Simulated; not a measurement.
# InPd (111): surface energy and levels, part 2 of 4

The task, for InPd: relax the bulk, then compute energy, relaxation and work function or band edges of the (111) face.

DFT PBE, scalar-relativistic, plane waves, PAW. The steps go on from the part before.

## Step 5: The (111) slab

Miller indices refer to the conventional cell of the relaxed bulk, Pm-3m (No. 221): a = 3.305 Å, b = 3.305 Å, c = 3.305 Å, α = 90.00°, β = 90.00°, γ = 90.00°.

Cut from the relaxed bulk: a (111) slab, 12.4 Å thick as cut, with 15 Å of vacuum; its outer planes are In (top) and Pd (bottom).

The slab as cut. Layers, bottom to top:

```
plane  atoms per cell  height over the lowest (Å)
    1              Pd                        0.00
    2              In                        0.95
    3              Pd                        1.91
    4              In                        2.86
    5              Pd                        3.82
    6              In                        4.77
    7              Pd                        5.72
    8              In                        6.68
    9              Pd                        7.63
   10              In                        8.59
   11              Pd                        9.54
   12              In                       10.50
   13              Pd                       11.45
   14              In                       12.40
```

(Part 2 of 4 ends here.)

Wall times, where recorded: PBE single point (3 runs, 2 to 14 atoms), 0.51 to 47 s each; PBE cell relaxation (2 atoms), 9.6 s; PBE relaxation (14 atoms), 3.3 min. They ran on 2 threads of Intel Xeon Platinum 8488C (Sapphire Rapids). Each time covers all that its run computed. The hosts were shared, and the program was a development build.
